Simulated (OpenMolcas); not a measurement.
# W³⁺ among point charges: CASSCF and CASPT2 levels and susceptibility

Aim: the splitting of the states of W³⁺ in the field of 8 point charges, its lowest levels with spin-orbit coupling and its magnetic susceptibility.

Method: state-averaged CASSCF and CASPT2, spin-orbit coupling by RASSI with atomic mean-field integrals. Code: OpenMolcas 26.06.

## (1) What is computed

* Species: W³⁺ (tungsten, Z = 74, 71 electrons)
* Basis: ANO-RCC-VDZP [7s6p4d2f1g], 68 functions
* Scalar Hamiltonian: DKH2, point nucleus
* Inactive shells: 1s 2s 2p 3s 3p 3d 4s 4p 4d 4f 5s 5p
* Active space: 3 electrons in 5 orbitals (5d)
* Some configurations of this space: 5d³
* Orbitals: optimised for each spin and parity, averaged over all roots

The outer shells:

5d3
```
5d [↑ ][↑ ][↑ ][  ][  ]
```

The ion sits among 8 point charges of -0.96 e arranged as a cube (Oh), 1.78 Å from the ion.

The work runs as a chain of OpenMolcas steps in one folder; each step below is one input file. Labels, J, g values, rates, χT and fits are worked out afterwards by a script from the matrices that RASSI stores. The input lists half of the charges; inversion (Group=XYZ) makes the rest.

## (2) GATEWAY and SEWARD: basis and integrals

a.inp

```
&GATEWAY
Coord
1

W 0.0 0.0 0.0
Basis=ANO-RCC-VDZP
Group=XYZ
NoMove
AngMom=0.0 0.0 0.0
AMFI
XField
4 Angstrom 0
1.027683 1.027683 1.027683 -0.960000
1.027683 1.027683 -1.027683 -0.960000
1.027683 -1.027683 1.027683 -0.960000
1.027683 -1.027683 -1.027683 -0.960000
&SEWARD
```

Command:

```console
$ OMP_NUM_THREADS=1 MOLCAS_MEM=1689 MOLCAS_PROJECT=a pymolcas a.inp > a.log
```

Log:

```text
Basis set label: W.ANO-RCC...7S6P4D2F1G.

      Electronic valence basis set:
      ------------------
      Associated Effective Charge  74.000000 au
      Associated Actual Charge     74.000000 au
      Nuclear Model: Point charge

      Shell  nPrim  nBasis  Cartesian Spherical Contaminant
         s      24       7        X
         p      21       6        X
         d      15       4                 X
         f      11       2                 X
         g       4       1                 X
                  Relativistic Douglas-Kroll-Hess integrals:
                    - DKH order of Hamiltonian: 2
                    - DKH order of Properties : 0
                  Atomic mean-field integrals
```

## (3) Reference wave functions, quartets of even parity, 10 roots

a.inp

```
&RASSCF
FileOrb=start.orb
Symmetry=1
Spin=4
nActEl=3 0 0
Inactive=15 19
Ras2=5 0
CIRoot=10 10 1
SDav=10
CIMx=300
Iter=120 100
PrWF=0.3
OrbListing=Nothing
MaxOrb=0
>>> COPY $Project.JobIph JOB001
```

start.orb holds the contracted functions of the basis, ordered by shell, or the orbitals of the step before.

Log (excerpt; [...] marks lines left out):

```text
[...]
      Number of active orbitals                  5
[...]
      Spin quantum number                      1.5
[...]
      Active orbitals                            5   0
[...]
      Number of CSFs                            10
      Number of root(s) required                10
[...]
      Convergence after 11 iterations
[...]
      Natural orbitals and occupation numbers for root  1
      sym 1:   0.016402   0.983598   1.000000   0.016402   0.983598
      Natural orbitals and occupation numbers for root  2
      sym 1:   0.014428   0.014428   0.985572   0.985572   1.000000
      Natural orbitals and occupation numbers for root  3
      sym 1:   0.033041   0.966959   1.000000   0.033041   0.966959
::    RASSCF root number  1 Total energy: -16132.60687637
::    RASSCF root number  2 Total energy: -16132.60687637
::    RASSCF root number  3 Total energy: -16132.60687637
[...]
::    RASSCF root number  7 Total energy: -16132.50355129
::    RASSCF root number  8 Total energy: -16132.50355129
::    RASSCF root number  9 Total energy: -16132.50355129
::    RASSCF root number 10 Total energy: -16132.47609482
```

## (4) CASSCF: doublets of even parity, 40 roots

a.inp

```
&RASSCF
FileOrb=start.orb
Symmetry=1
Spin=2
nActEl=3 0 0
Inactive=15 19
Ras2=5 0
CIRoot=40 40 1
SDav=40
CIMx=300
Iter=120 100
PrWF=0.3
OrbListing=Nothing
MaxOrb=0
>>> COPY $Project.JobIph JOB002
```

Log (excerpt; [...] marks lines left out):

```text
[...]
      Number of active orbitals                  5
[...]
      Spin quantum number                      0.5
[...]
      Active orbitals                            5   0
[...]
      Number of CSFs                            40
      Number of root(s) required                40
[...]
      Convergence after  8 iterations
[...]
      Natural orbitals and occupation numbers for root  1
      sym 1:   0.022546   0.013458   0.998618   0.008776   1.956601
      Natural orbitals and occupation numbers for root  2
      sym 1:   0.007308   0.016395   1.956601   0.021078   0.998618
      Natural orbitals and occupation numbers for root  3
      sym 1:   0.015009   0.986649   0.998101   0.007644   0.992598
::    RASSCF root number  1 Total energy: -16132.61368391
::    RASSCF root number  2 Total energy: -16132.61368391
::    RASSCF root number  3 Total energy: -16132.55354188
[...]
::    RASSCF root number 27 Total energy: -16132.45169367
::    RASSCF root number 28 Total energy: -16132.45169367
::    RASSCF root number 29 Total energy: -16132.45169367
::    RASSCF root number 30 Total energy: -16132.42974604
```

## (5) State interaction with spin-orbit coupling

a.inp

```
&RASSI
NrOfJobIphs=2 10 40
1 2 3 4 5 6 7 8 9 10
1 2 3 4 5 6 7 8 9 10 11 12 13 14 15 16 17 18 19 20 21 22 23 24 25 26 27
28 29 30 31 32 33 34 35 36 37 38 39 40
IphNames
JOB001
JOB002
EJob
SpinOrbit
DIPRint=1.0
SOCoupling=1000.0
Subsets=2
Property=9
'ANGMOM' 1 'ANGMOM' 2 'ANGMOM' 3 'MLTPL  1' 1 'MLTPL  1' 2 'MLTPL  1' 3
'AMFI' 1 'AMFI' 2 'AMFI' 3
SOProperty=3
'ANGMOM' 1 'ANGMOM' 2 'ANGMOM' 3
```

Command:

```console
$ OMP_NUM_THREADS=1 MOLCAS_MEM=1689 MOLCAS_PROJECT=a pymolcas a.inp > a.log
```

Log:

```text
SPIN-FREE ENERGIES:
  (Shifted by EMIN (a.u.) =     -16132.6136839096)

 SF State       Relative EMIN(au)   Rel lowest level(eV)    D:o, cm**(-1)      L_eff

    11             0.0000000000        0.0000000000              0.0000         3.9
    12             0.0000000000        0.0000000000              0.0000         3.9
     3             0.0068075392        0.1852425777           1494.0821         2.9
     1             0.0068075392        0.1852425777           1494.0821         2.9
     2             0.0068075392        0.1852425777           1494.0821         2.9
    13             0.0601420279        1.6365479498          13199.6494         4.5
    14             0.0601420279        1.6365479498          13199.6494         4.5
    15             0.0601420279        1.6365479498          13199.6494         4.5
    16             0.0604839891        1.6458531897          13274.7012         3.7
    17             0.0604839891        1.6458531897          13274.7012         3.7
    18             0.0604839891        1.6458531897          13274.7012         3.7
     5             0.0682233515        1.8564519695          14973.2949         3.0
     6             0.0682233515        1.8564519695          14973.2949         3.0
     4             0.0682233515        1.8564519695          14973.2949         3.0
    19             0.0786843962        2.1411114979          17269.2289         2.7
    20             0.0786843962        2.1411114979          17269.2289         2.7
    21             0.0786843962        2.1411114979          17269.2289         2.7
     7             0.1101326166        2.9968611681          24171.3154         1.2
     8             0.1101326166        2.9968611681          24171.3154         1.2
     9             0.1101326166        2.9968611681          24171.3154         1.2
    22             0.1134869913        3.0881383543          24907.5156         4.2
    23             0.1134869913        3.0881383543          24907.5156         4.2
    24             0.1134869913        3.0881383543          24907.5156         4.2
    25             0.1211502953        3.2966674796          26589.4164         4.0
    26             0.1325476059        3.6068041008          29090.8369         4.4
    27             0.1325476059        3.6068041008          29090.8369         4.4
    28             0.1325476059        3.6068041008          29090.8369         4.4
    10             0.1375890884        3.7439898271          30197.3145         3.0
    29             0.1402730872        3.8170251544          30786.3841         3.8
    30             0.1402730872        3.8170251544          30786.3841         3.8
    31             0.1477991082        4.0218186190          32438.1548         2.7
    32             0.1477991082        4.0218186190          32438.1548         2.7
    33             0.1477991082        4.0218186190          32438.1548         2.7
    34             0.1589819016        4.3261179300          34892.4942         4.0
    35             0.1589819016        4.3261179300          34892.4942         4.0
    36             0.1589819016        4.3261179300          34892.4942         4.0
    37             0.1619902382        4.4079789393          35552.7478         3.3
    38             0.1619902382        4.4079789393          35552.7478         3.3
    39             0.1619902382        4.4079789393          35552.7478         3.3
    40             0.1839378706        5.0052044433          40369.6964         3.0
Eigenvalues of complex Hamiltonian:
   -----------------------------------
  (Shifted by EMIN (a.u.) =     -16132.6136839096)

 SO State       Relative EMIN(au)   Rel lowest level(eV)    D:o, cm**(-1)     J-value

     1            -0.0222541859        0.0000000003              0.0000         2.4
     2            -0.0222541859        0.0000000000              0.0000         2.3
     3            -0.0222541859        0.0000000003              0.0000         2.4
     4            -0.0222541859        0.0000000000              0.0000         2.3
     5            -0.0043686724        0.4866896151           3925.4165         2.2
     6            -0.0043686724        0.4866896151           3925.4165         2.2
     7             0.0052788285        0.7492114903           6042.7982         2.9
     8             0.0052788285        0.7492114903           6042.7982         2.9
     9             0.0052788285        0.7492114903           6042.7982         2.5
    10             0.0052788285        0.7492114903           6042.7982         2.6
    11             0.0104504345        0.8899380584           7177.8345         2.7
    12             0.0104504345        0.8899380588           7177.8345         2.6
    13             0.0104504345        0.8899380588           7177.8345         2.6
    14             0.0104504345        0.8899380584           7177.8345         2.7
    15             0.0168851038        1.0650343290           8590.0812         3.2
    16             0.0168851038        1.0650343290           8590.0812         3.2
    17             0.0438557609        1.7989432983          14509.4562         2.7
    18             0.0438557610        1.7989432985          14509.4562         2.9
    19             0.0438557610        1.7989432985          14509.4562         2.9
    20             0.0438557609        1.7989432983          14509.4562         2.7
    21             0.0458037008        1.8519494410          14936.9796         2.7
    22             0.0458037008        1.8519494410          14936.9796         2.7
    23             0.0486956313        1.9306428796          15571.6850         3.4
    24             0.0486956313        1.9306428796          15571.6850         3.4
    25             0.0565766220        2.1450955605          17301.3625         3.5
    26             0.0565766220        2.1450955606          17301.3625         3.3
    27             0.0565766220        2.1450955606          17301.3625         3.3
    28             0.0565766220        2.1450955605          17301.3625         3.5
    29             0.0633952919        2.3306410212          18797.8876         2.0
    30             0.0633952919        2.3306410212          18797.8876         2.0
    31             0.0703842409        2.5208200124          20331.7846         2.7
    32             0.0703842409        2.5208200124          20331.7846         2.7
    33             0.0705343273        2.5249040723          20364.7247         2.3
    34             0.0705343273        2.5249040725          20364.7247         2.4
    35             0.0705343273        2.5249040725          20364.7247         2.4
    36             0.0705343273        2.5249040723          20364.7247         2.3
    37             0.0753447200        2.6558015266          21420.4839         3.1
    38             0.0753447200        2.6558015267          21420.4839         3.2
    39             0.0753447200        2.6558015266          21420.4839         3.1
    40             0.0753447200        2.6558015267          21420.4839         3.3
    41             0.0775441582        2.7156512892          21903.2048         3.1
Weights of the five most important spin-orbit-free states for each spin-orbit state.

 SO State  Total energy (au)           Spin-free states, spin, and weights
 -------------------------------------------------------------------------------------------------------
    1        -0.022254      12 0.5  0.4164    2 1.5  0.2668    1 1.5  0.1284    3 1.5  0.1141   16 0.5  0.0111
    2        -0.022254      11 0.5  0.4168    3 1.5  0.2270    1 1.5  0.2082    2 1.5  0.0741   17 0.5  0.0135
    3        -0.022254      12 0.5  0.4162    2 1.5  0.2659    1 1.5  0.1323    3 1.5  0.1111   16 0.5  0.0109
    4        -0.022254      11 0.5  0.4159    3 1.5  0.2269    1 1.5  0.2102    2 1.5  0.0722   17 0.5  0.0135
    5        -0.004369       2 1.5  0.3255    1 1.5  0.3255    3 1.5  0.3255    5 1.5  0.0040    6 1.5  0.0040
    6        -0.004369       2 1.5  0.3255    1 1.5  0.3255    3 1.5  0.3255    5 1.5  0.0040    4 1.5  0.0040
    7         0.005279       3 1.5  0.3411    1 1.5  0.3014   12 0.5  0.1663    2 1.5  0.1250    4 1.5  0.0098
    8         0.005279       3 1.5  0.3401    1 1.5  0.3037   12 0.5  0.1623    2 1.5  0.1238   11 0.5  0.0100
    9         0.005279       2 1.5  0.3860    1 1.5  0.2075    3 1.5  0.1741   11 0.5  0.1667    5 1.5  0.0105
   10         0.005279       2 1.5  0.3887    1 1.5  0.2108    3 1.5  0.1681   11 0.5  0.1619    5 1.5  0.0106
   11         0.010450      12 0.5  0.3092    2 1.5  0.2322    1 1.5  0.1709    3 1.5  0.1691    5 1.5  0.0210
   12         0.010450      11 0.5  0.3092    3 1.5  0.2124    1 1.5  0.2106    2 1.5  0.1493    4 1.5  0.0214
```

Time for these steps: 16 s (1 thread of Intel Xeon Platinum 8488C (Sapphire Rapids), shared host).

Spin-free states, with their symmetry labels:

```tsv
state	degeneracy	E (cm-1)	free-ion L (%)
2E	2	0	G (42)
4T1	3	1494	F (93)
2T1	3	13200	H (51)
2T2	3	13275	G (56)
4T2	3	14973	F (100)
2T1	3	17269	P (60)
4T1	3	24171	P (93)
2T2	3	24908	H (52)
2A1	1	26589	G (100)
2T1	3	29091	H (64)
4A2	1	30197	F (100)
2E	2	30786	H (52)
2T2	3	32438	D (62)
2T1	3	34892	F (51)
2T2	3	35553	F (54)
2A2	1	40370	F (100)
2E	2	41496	G (56)
2T1	3	46547	F (32)
2E	2	56351	D (94)
2T2	3	60501	D (73)
```

With spin-orbit coupling:

```json
{"E (cm-1)": "0.0", "Degeneracy": "4", "Label": "Γ8", "2S+1": "4", "g": ""}
{"E (cm-1)": "3925", "Degeneracy": "2", "Label": "Γ7", "2S+1": "4", "g": "1.51 1.51 1.51"}
{"E (cm-1)": "6043", "Degeneracy": "4", "Label": "Γ8", "2S+1": "4", "g": ""}
{"E (cm-1)": "7178", "Degeneracy": "4", "Label": "Γ8", "2S+1": "4", "g": ""}
{"E (cm-1)": "8590", "Degeneracy": "2", "Label": "Γ6", "2S+1": "4", "g": "3.69 3.69 3.69"}
{"E (cm-1)": "14509", "Degeneracy": "4", "Label": "Γ8", "2S+1": "2", "g": ""}
{"E (cm-1)": "14937", "Degeneracy": "2", "Label": "Γ7", "2S+1": "2", "g": "1.82 1.82 1.82"}
{"E (cm-1)": "15572", "Degeneracy": "2", "Label": "Γ6", "2S+1": "2", "g": "0.66 0.66 0.66"}
{"E (cm-1)": "17301", "Degeneracy": "4", "Label": "Γ8", "2S+1": "2", "g": ""}
{"E (cm-1)": "18798", "Degeneracy": "2", "Label": "Γ6", "2S+1": "2", "g": "0.28 0.28 0.28"}
{"E (cm-1)": "20332", "Degeneracy": "2", "Label": "Γ7", "2S+1": "4", "g": "2.60 2.60 2.60"}
{"E (cm-1)": "20365", "Degeneracy": "4", "Label": "Γ8", "2S+1": "2", "g": ""}
{"E (cm-1)": "21420", "Degeneracy": "4", "Label": "Γ8", "2S+1": "4", "g": ""}
{"E (cm-1)": "21903", "Degeneracy": "2", "Label": "Γ6", "2S+1": "4", "g": "1.55 1.55 1.55"}
{"E (cm-1)": "22756", "Degeneracy": "4", "Label": "Γ8", "2S+1": "2", "g": ""}
{"E (cm-1)": "27810", "Degeneracy": "2", "Label": "Γ6", "2S+1": "4", "g": "2.52 2.52 2.52"}
{"E (cm-1)": "28132", "Degeneracy": "2", "Label": "Γ7", "2S+1": "4", "g": "2.18 2.18 2.18"}
{"E (cm-1)": "28145", "Degeneracy": "4", "Label": "Γ8", "2S+1": "2", "g": ""}
{"E (cm-1)": "29688", "Degeneracy": "4", "Label": "Γ8", "2S+1": "4", "g": ""}
{"E (cm-1)": "30797", "Degeneracy": "4", "Label": "Γ8", "2S+1": "4", "g": ""}
{"E (cm-1)": "31608", "Degeneracy": "2", "Label": "Γ6", "2S+1": "2", "g": "1.84 1.84 1.84"}
{"E (cm-1)": "32286", "Degeneracy": "2", "Label": "Γ7", "2S+1": "2", "g": "2.59 2.59 2.59"}
{"E (cm-1)": "33392", "Degeneracy": "4", "Label": "Γ8", "2S+1": "2", "g": ""}
{"E (cm-1)": "33618", "Degeneracy": "2", "Label": "Γ6", "2S+1": "2", "g": "2.28 2.28 2.28"}
```

Principal g values are given for doublets only; a zero marks a field direction without first-order Zeeman splitting.

Powder χT (cm³ K/mol): 0.23 at 2 K, 0.24 at 5 K, 0.24 at 10 K, 0.24 at 20 K, 0.24 at 50 K, 0.25 at 100 K, 0.26 at 150 K, 0.27 at 200 K, 0.28 at 250 K, 0.29 at 300 K.

A ligand-field fit to the states below 45000 cm-1 gives 10Dq = -15220 cm-1, B = 680 cm-1 and C = 2829 cm-1 (C/B = 4.16), with a deviation of 252 cm-1.

Orbitals of the lowest block (energies include the constant potential of the surroundings):

```tsv
shell	space	energy (hartree)	mean occupation	⟨r²⟩ (bohr²)
1s	inactive	-2562.4585	2.000	0.000431
2s	inactive	-446.8046	2.000	0.00704
2p	inactive	-392.1440	6.000	0.00582
3s	inactive	-104.3096	2.000	0.0460
3p	inactive	-87.7208	6.000	0.0466
3d	inactive	-67.8466	10.000	0.0390
4s	inactive	-21.7996	2.000	0.229
4p	inactive	-16.2293	6.000	0.259
4d	inactive	-8.8790	10.000	0.304
4f	inactive	-0.6976	14.000	0.444
5s	inactive	-2.2828	2.000	1.31
5p	inactive	-0.7693	6.000	1.74
5d	RAS2		3.000	4.31
```

## (6) CASPT2: IPEA 0.25, imaginary shift 0.1 (closed shells correlated: 4f 5s 5p)

a.inp

```
>>> COPY JOB001 $Project.JobIph
&CASPT2
Multistate=10 1 2 3 4 5 6 7 8 9 10
NoMult
Frozen=14 9
IPEA=0.25
Imaginary=0.1
MaxIter=60
WThr=0.0 0.3 0.05
PrWF=0.5
NoMix
>>> COPY JOB002 $Project.JobIph
&CASPT2
Multistate=40 1 2 3 4 5 6 7 8 9 10 11 12 13 14 15 16 17 18 19 20 21 22
23 24 25 26 27 28 29 30 31 32 33 34 35 36 37 38 39 40
NoMult
Frozen=14 9
IPEA=0.25
Imaginary=0.1
MaxIter=60
WThr=0.0 0.3 0.05
PrWF=0.5
NoMix
```

Log (excerpt; [...] marks lines left out):

```text
[...]
      Active orbitals                            5   0
[...]
      E2 (Variational):          -0.7772281249
      Total energy:          -16133.3841044953
[...]
::    CASPT2 Root  1     Total energy: -16133.38410450
::    CASPT2 Root  2     Total energy: -16133.38405640
[...]
::    CASPT2 Root 27     Total energy: -16133.23933474
::    CASPT2 Root 28     Total energy: -16133.24026599
::    CASPT2 Root 29     Total energy: -16133.24028405
::    CASPT2 Root 30     Total energy: -16133.22443947
```

This run took 9.9 s in all on 1 thread of Intel Xeon Platinum 8488C (Sapphire Rapids), shared host.

SS-CASPT2: lowest energy less the reference's lowest, -0.7791 hartree; reference weights 0.897 to 0.923.

States without spin-orbit coupling:

```tsv
state	degeneracy	E (cm-1)	free-ion L (%)
2E	2	0	G (42)
4T1	3	1887	F (93)
2T2	3	12927	G (56)
2T1	3	12998	H (51)
2T1	3	14839	P (60)
4T2	3	15208	F (100)
4T1	3	23355	P (93)
2T2	3	23872	H (52)
2A1	1	25489	G (100)
2T1	3	28485	H (64)
2E	2	29467	H (52)
2T2	3	30446	D (62)
4A2	1	30654	F (100)
2T1	3	33341	F (51)
2T2	3	33538	F (54)
2A2	1	36945	F (100)
2E	2	40014	G (56)
2T1	3	44392	F (32)
2E	2	52443	D (94)
2T2	3	56689	D (73)
```

With spin-orbit coupling:

```csv
E (cm-1),Degeneracy,Label,2S+1,g
0,4,Γ8,4,
4150,2,Γ7,4,1.51 1.51 1.51
6150,4,Γ8,4,
7250,4,Γ8,4,
8780,2,Γ6,4,3.69 3.69 3.69
14100,4,Γ8,2,
14590,2,Γ7,2,1.74 1.74 1.74
15230,2,Γ6,2,0.17 0.17 0.17
16700,2,Γ6,2,0.11 0.11 0.11
16920,4,Γ8,2,
18670,4,Γ8,2,
20230,2,Γ7,4,2.71 2.71 2.71
21260,4,Γ8,4,
21690,2,Γ6,4,1.76 1.76 1.76
22450,4,Γ8,2,
26690,2,Γ6,4,2.62 2.62 2.62
27040,4,Γ8,2,
27050,2,Γ7,4,2.16 2.16 2.16
28480,4,Γ8,4,
29800,4,Γ8,4,
30360,2,Γ6,2,1.80 1.80 1.80
31150,2,Γ7,2,2.60 2.60 2.60
32360,4,Γ8,2,
32820,2,Γ6,2,2.23 2.23 2.23
```

Powder χT (cm³ K/mol): 0.23 at 2 K, 0.23 at 5 K, 0.23 at 10 K, 0.23 at 20 K, 0.24 at 50 K, 0.25 at 100 K, 0.26 at 150 K, 0.27 at 200 K, 0.28 at 250 K, 0.29 at 300 K.

A ligand-field fit to the states below 45000 cm-1 gives 10Dq = -14975 cm-1, B = 564 cm-1 and C = 2662 cm-1 (C/B = 4.72), with a deviation of 457 cm-1.

## (7) The methods side by side

A. CASSCF
B. SS-CASPT2, IPEA 0.25, imaginary shift 0.1 (closed shells correlated: 4f 5s 5p)

```tsv
method	ground state	first state of that spin (cm-1)	first gap with spin-orbit (cm-1)	χT at 300 K
A	2E	2T1 13200	3925.4	0.29
B	2E	2T2 12930	4148.7	0.29
```

[end of part 1 of 2]
